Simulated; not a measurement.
# C2H7FOSi: single points with varied inputs, part 2 of 2

Gaussian basis; the settings change from run to run. The steps go on from the part before.

## Step 7: wB97X-V/6-31G*

in.yaml reads:

```yaml
crystal:
  periodic: [false, false, false]
  atoms:
    - {symbol: C, position_ang: [0.569125, 2.004372, -0.452853]}
    - {symbol: O, position_ang: [-0.097302, 0.916735, 0.149116]}
    - {symbol: Si, position_ang: [0.137767, -0.645966, -0.243578]}
    - {symbol: C, position_ang: [-0.844631, -1.685111, 0.918525]}
    - {symbol: F, position_ang: [-0.362548, -0.908063, -1.743172]}
    - {symbol: H, position_ang: [0.458484, 2.875774, 0.194545]}
    - {symbol: H, position_ang: [1.638450, 1.801094, -0.582908]}
    - {symbol: H, position_ang: [0.135101, 2.235465, -1.430134]}
    - {symbol: H, position_ang: [1.592448, -0.947766, -0.259026]}
    - {symbol: H, position_ang: [-1.902223, -1.415156, 0.872228]}
    - {symbol: H, position_ang: [-0.499424, -1.543006, 1.945110]}
    - {symbol: H, position_ang: [-0.748247, -2.743572, 0.666149]}
basis:
  gaussian: {orbitals: "6-31G*"}
hamiltonian: {xc: {name: wB97X-V}}
output: {forces: true}
```

Run with:

```bash
> dft run in.yaml --threads 4 --pin off --events-out ev --progress --plain --max-ram 10444MiB
```

Standard output:

```text
Functional definition: wB97X-V
  name "wB97X-V"
  cite "Mardirossian & Head-Gordon, Phys. Chem. Chem. Phys. 16, 9904 (2014) doi:10.1039/C3CP54374A"
  cite "Becke, J. Chem. Phys. 107, 8554 (1997) doi:10.1063/1.475007"
  cite "Vydrov & Van Voorhis, J. Chem. Phys. 133, 244103 (2010) doi:10.1063/1.3521275"
  parameter omega = 0.3/bohr
  parameter cx = 0.167
  parameter cx1 = 0.603
  parameter cx2 = 1.194
  parameter css0 = 0.556
  parameter css1 = -0.257
  parameter cos0 = 1.219
  parameter cos1 = -1.850
  parameter b = 6.0
  parameter c = 0.01
  exchange = spin_sum(e_x_unif_sr(omega)*poly(b97_u_x, 1 - cx, cx1, cx2)) + cx*exact_x_sr(omega) + exact_x_lr(omega)
  correlation = spin_sum(e_c_pw_same_spin*poly(b97_u_same, css0, css1))
      + integral(e_c_pw_opposite_spin*poly(b97_u_opposite, cos0, cos1)) + vv10(b, c)
927 factors; integrals over basis functions are off by at most 8.3e-4 eV
258 factors; integrals over basis functions are off by at most 3.7e-6 eV
mean field evaluation 1: about -14824.1778 eV, gradient 4.8e1 eV
mean field evaluation 2: about -14825.0162 eV, gradient 4.6e1 eV
mean field evaluation 4: about -14828.3876 eV, gradient 1.5e0 eV
mean field evaluation 8: about -14828.5911 eV, gradient 1.8e-1 eV
mean field evaluation 16: about -14828.5912 eV, gradient 1.2e-5 eV
mean field -14828.59118998 eV, -544.9406750515 hartree, gradient 1.2e-5 eV, S^2 0.000000; 0 other end points of the search recorded, 0 dependent functions left out
the calculation of the forces begins
reference -14828.59118833 eV, -544.9406749912 hartree; 25, 25 occupied and 68, 68 virtual orbitals, 927 factors
Total energy: -14828.59118833 eV, -544.9406749912 hartree
Atom 0 at     0.569125     2.004372    -0.452853 Å, force     0.103278     0.101998    -0.081675 eV/Å
Atom 1 at    -0.097302     0.916735     0.149116 Å, force    -0.263784     0.318888     0.333773 eV/Å
Atom 2 at     0.137767    -0.645966    -0.243578 Å, force     0.334440    -0.224954     0.004320 eV/Å
Atom 3 at    -0.844631    -1.685111     0.918525 Å, force     0.001522    -0.038841     0.060705 eV/Å
Atom 4 at    -0.362548    -0.908063    -1.743172 Å, force    -0.181802    -0.095871    -0.489806 eV/Å
Atom 5 at     0.458484     2.875774     0.194545 Å, force    -0.016620     0.104226     0.080031 eV/Å
Atom 6 at     1.638450     1.801094    -0.582908 Å, force     0.135782    -0.043980    -0.011914 eV/Å
Atom 7 at     0.135101     2.235465    -1.430134 Å, force    -0.059991     0.020122    -0.118485 eV/Å
Atom 8 at     1.592448    -0.947766    -0.259026 Å, force     0.080543    -0.007754     0.056933 eV/Å
Atom 9 at    -1.902223    -1.415156     0.872228 Å, force    -0.134497     0.021808     0.014498 eV/Å
Atom 10 at    -0.499424    -1.543006     1.945110 Å, force     0.015919    -0.001325     0.154141 eV/Å
Atom 11 at    -0.748247    -2.743572     0.666149 Å, force    -0.014791    -0.154317    -0.002521 eV/Å
Dipole moment:     0.142983     0.094258     0.166096 e Å
```

Wall time 4.7 s (4 threads of Arm Neoverse V1, shared host).

Largest force 0.532 eV/Å, dipole 1.15 D.

## Step 8: r2SCANh/cc-pVTZ-DK

Options: density fitting with cc-pVTZ-jkfit, D3(BJ) with three-body dispersion.

in.yaml, as its differences from that of step 7:

```diff
@@ -16,4 +16,4 @@
 basis:
-  gaussian: {orbitals: "6-31G*"}
-hamiltonian: {xc: {name: wB97X-V}}
+  gaussian: {orbitals: cc-pVTZ-DK, fitting: {mean_field: cc-pVTZ-jkfit}}
+hamiltonian: {xc: {name: r2SCANh}, dispersion: d3bjatm}
 output: {forces: true}
```

Same command.

Standard output:

```text
Functional definition: r2SCANh
  name "r2SCANh"
  cite "Bursch, Neugebauer, Ehlert & Grimme, J. Chem. Phys. 156, 134105 (2022) doi:10.1063/5.0086040"
  cite "Furness, Kaplan, Ning, Perdew & Sun, J. Phys. Chem. Lett. 11, 8208 (2020) doi:10.1021/acs.jpclett.0c02405"
  cite "Furness, Kaplan, Ning, Perdew & Sun, J. Phys. Chem. Lett. 11, 9248 (2020) doi:10.1021/acs.jpclett.0c03077"
  parent r2scan
  parameter a = 0.1
  parameter k0 = 0.174
  parameter k1 = 0.065
  parameter a1 = 4.9479
  exchange = (1 - a)*r2scan_x(k0 = k0, k1 = k1, a1 = a1) + a*exact_x
  correlation = r2scan_c
647 factors; integrals over basis functions are off by at most 8.4e-1 eV
mean field evaluation 1: about -14842.3348 eV, gradient 7.3e1 eV
mean field evaluation 2: about -14834.6254 eV, gradient 9.6e1 eV
mean field evaluation 4: about -14852.3878 eV, gradient 4.4e0 eV
mean field evaluation 8: about -14852.4263 eV, gradient 1.5e-1 eV
mean field evaluation 16: about -14852.4264 eV, gradient 4.0e-5 eV
mean field -14852.42636809 eV, -545.8166016912 hartree, gradient 4.0e-5 eV, S^2 0.000000; 0 other end points of the search recorded, 0 dependent functions left out
the calculation of the forces begins
reference -14852.42637920 eV, -545.8166020995 hartree; 25, 25 occupied and 227, 227 virtual orbitals, 647 factors
Total energy: -14852.48947749 eV, -545.8189209187 hartree
Relativity: scalar
Atom 0 at     0.569125     2.004372    -0.452853 Å, force     0.114185     0.177325    -0.103767 eV/Å
Atom 1 at    -0.097302     0.916735     0.149116 Å, force    -0.118235     0.020550     0.116711 eV/Å
Atom 2 at     0.137767    -0.645966    -0.243578 Å, force     0.135430    -0.093635     0.105953 eV/Å
Atom 3 at    -0.844631    -1.685111     0.918525 Å, force    -0.034992    -0.045649     0.054168 eV/Å
Atom 4 at    -0.362548    -0.908063    -1.743172 Å, force    -0.060299    -0.012146    -0.153906 eV/Å
Atom 5 at     0.458484     2.875774     0.194545 Å, force     0.008017    -0.079635    -0.057765 eV/Å
Atom 6 at     1.638450     1.801094    -0.582908 Å, force    -0.081939     0.012218     0.008447 eV/Å
Atom 7 at     0.135101     2.235465    -1.430134 Å, force     0.033598    -0.025345     0.075147 eV/Å
Atom 8 at     1.592448    -0.947766    -0.259026 Å, force    -0.026404     0.004658     0.002177 eV/Å
Atom 9 at    -1.902223    -1.415156     0.872228 Å, force     0.092595    -0.025064     0.006411 eV/Å
Atom 10 at    -0.499424    -1.543006     1.945110 Å, force    -0.044161    -0.024054    -0.085725 eV/Å
Atom 11 at    -0.748247    -2.743572     0.666149 Å, force    -0.017794     0.090778     0.032150 eV/Å
Dipole moment:     0.109969     0.090676     0.194600 e Å
```

It took 4.9 s on 4 threads of Arm Neoverse V1, shared host.

Largest force 0.235 eV/Å, dipole 1.16 D.

## Step 9: PBE0-DH/aug-pcseg-2

Options: atoms shaken by 0.08 Å.

in.yaml reads:

```yaml
crystal:
  periodic: [false, false, false]
  atoms:
    - {symbol: C, position_ang: [0.672209, 2.037150, -0.440331]}
    - {symbol: O, position_ang: [-0.090851, 0.896675, 0.021523]}
    - {symbol: Si, position_ang: [0.150584, -0.597803, -0.076670]}
    - {symbol: C, position_ang: [-0.838676, -1.681367, 0.923377]}
    - {symbol: F, position_ang: [-0.456425, -0.850530, -1.736844]}
    - {symbol: H, position_ang: [0.388474, 2.853643, 0.213787]}
    - {symbol: H, position_ang: [1.745541, 1.860558, -0.486797]}
    - {symbol: H, position_ang: [0.174229, 2.236045, -1.311280]}
    - {symbol: H, position_ang: [1.473047, -0.964961, -0.176249]}
    - {symbol: H, position_ang: [-1.954219, -1.491431, 0.746514]}
    - {symbol: H, position_ang: [-0.506859, -1.788005, 1.867801]}
    - {symbol: H, position_ang: [-0.768761, -2.844914, 0.694506]}
basis:
  gaussian: {orbitals: aug-pcseg-2}
hamiltonian: {xc: {name: PBE0-DH}}
```

Launched as before.

Standard output:

```text
Functional definition: PBE0-DH
  name "PBE0-DH"
  cite "Brémond & Adamo, J. Chem. Phys. 135, 024106 (2011) doi:10.1063/1.3604569"
  cite "Perdew, Burke & Ernzerhof, Phys. Rev. Lett. 77, 3865 (1996) doi:10.1103/PhysRevLett.77.3865"
  parameter a = 1/2
  parameter c = 1/8
  exchange = (1 - a)*pbe_x + a*exact_x
  correlation = (1 - c)*pbe_c + c*(mp2_os + mp2_ss)
2413 factors; integrals over basis functions are off by at most 1.1e-3 eV
mean field evaluation 1: about -14811.8709 eV, gradient 6.3e1 eV
mean field evaluation 2: about -14811.9446 eV, gradient 6.3e1 eV
mean field evaluation 4: about -14819.1805 eV, gradient 7.9e0 eV
mean field evaluation 8: about -14819.2882 eV, gradient 3.1e-1 eV
mean field evaluation 16: about -14819.2884 eV, gradient 9.3e-5 eV
mean field -14819.28842361 eV, -544.5988046933 hartree, gradient 5.6e-6 eV, S^2 0.000000; 0 other end points of the search recorded, 0 dependent functions left out
9 core orbitals not correlated: weight in the atoms' cores, before any rotation towards them, 1.000 or more for the frozen orbitals, at most 0.000 for the correlated occupied ones
reference -14819.28845752 eV, -544.5988059394 hartree; 16, 16 occupied and 370, 370 virtual orbitals, 2413 factors
second order -31.56086314 eV of doubles, -0.00000000 eV of singles
Total energy: -14823.23356541 eV, -544.7437859803 hartree
```

It took 24 s on 4 threads of Arm Neoverse V1, shared host; peak memory 2.2 GiB.

## Step 10: B3LYP5/def2-TZVP

in.yaml reads:

```yaml
crystal:
  periodic: [false, false, false]
  atoms:
    - {symbol: C, position_ang: [0.569125, 2.004372, -0.452853]}
    - {symbol: O, position_ang: [-0.097302, 0.916735, 0.149116]}
    - {symbol: Si, position_ang: [0.137767, -0.645966, -0.243578]}
    - {symbol: C, position_ang: [-0.844631, -1.685111, 0.918525]}
    - {symbol: F, position_ang: [-0.362548, -0.908063, -1.743172]}
    - {symbol: H, position_ang: [0.458484, 2.875774, 0.194545]}
    - {symbol: H, position_ang: [1.638450, 1.801094, -0.582908]}
    - {symbol: H, position_ang: [0.135101, 2.235465, -1.430134]}
    - {symbol: H, position_ang: [1.592448, -0.947766, -0.259026]}
    - {symbol: H, position_ang: [-1.902223, -1.415156, 0.872228]}
    - {symbol: H, position_ang: [-0.499424, -1.543006, 1.945110]}
    - {symbol: H, position_ang: [-0.748247, -2.743572, 0.666149]}
basis:
  gaussian: {orbitals: def2-TZVP}
hamiltonian: {xc: {name: B3LYP5}}
```

The command is unchanged.

Standard output:

```text
Functional definition: B3LYP5
  name "B3LYP5"
  cite "Stephens, Devlin, Chabalowski & Frisch, J. Phys. Chem. 98, 11623 (1994) doi:10.1021/j100096a001"
  cite "Becke, Phys. Rev. A 38, 3098 (1988) doi:10.1103/PhysRevA.38.3098"
  cite "Lee, Yang & Parr, Phys. Rev. B 37, 785 (1988) doi:10.1103/PhysRevB.37.785"
  cite "Vosko, Wilk & Nusair, Can. J. Phys. 58, 1200 (1980) doi:10.1139/p80-159"
  parameter a0 = 0.2
  parameter ax = 0.72
  parameter ac = 0.81
  exchange = (1 - a0 - ax)*slater_x + ax*b88_x + a0*exact_x
  correlation = (1 - ac)*vwn5_c + ac*lyp_c
1236 factors; their error is unknown
mean field evaluation 1: about -14820.1251 eV, gradient 7.9e1 eV
mean field evaluation 2: about -14808.9578 eV, gradient 1.1e2 eV
mean field evaluation 4: about -14831.8456 eV, gradient 5.3e0 eV
mean field evaluation 8: about -14831.9215 eV, gradient 3.8e-1 eV
mean field evaluation 16: about -14831.9216 eV, gradient 3.3e-5 eV
mean field -14831.92163971 eV, -545.0630668218 hartree, gradient 3.3e-5 eV, S^2 0.000000; 0 other end points of the search recorded, 0 dependent functions left out
reference -14831.92191618 eV, -545.0630769820 hartree; 25, 25 occupied and 178, 178 virtual orbitals, 1236 factors
Total energy: -14831.92191618 eV, -545.0630769820 hartree
```

Wall time 1.9 s (4 threads of Arm Neoverse V1, shared host).

## Step 11: All runs side by side

```csv
level,charge,multiplicity,geometry,functions,energy (eV),time
LC-wPBE/6-31G,0,1,shaken,63,-14821.481,1.1 s
PBE/aug-pcseg-2,0,1,relaxed,395,-14824.373,7 s
PBE0-DH/def2-TZVP,0,1,relaxed,203,-14824.862,3.8 s
r2SCANh/STO-3G,0,1,relaxed,36,-14642.683,1.2 s
revPBE/cc-pVTZ,-1,2,relaxed,252,-14829.055,14 s
wB97X-V/6-31G*,0,1,relaxed,93,-14828.591,4.7 s
r2SCANh/cc-pVTZ-DK,0,1,relaxed,252,-14852.489,4.9 s
PBE0-DH/aug-pcseg-2,0,1,shaken,395,-14823.234,24 s
B3LYP5/def2-TZVP,0,1,relaxed,203,-14831.922,1.9 s
```

## Step 12: What came out

What follows sums up all 2 parts.

| quantity | value |
| --- | --- |
| runs | 9 |
| quickest | LC-wPBE/6-31G, 1.1 s |
| slowest | PBE0-DH/aug-pcseg-2, 24 s |
| spread of total energies, same state and geometry | 209.8 eV |
| dipole, same state and geometry | 0.61 to 1.16 D |

Run time spans a factor of 21, from LC-wPBE/6-31G to PBE0-DH/aug-pcseg-2. The jobs differ in tasks and options as well as level. Total energies at one charge and spin differ by 210 eV between levels, so only differences within one level mean anything. Some of these runs are scalar-relativistic and others not, which shifts the totals of all-electron atoms past neon by eV; core potentials, where a basis has them, take the core out of the total altogether. At that geometry and state the dipole changes by 91 % between the lowest and highest value.
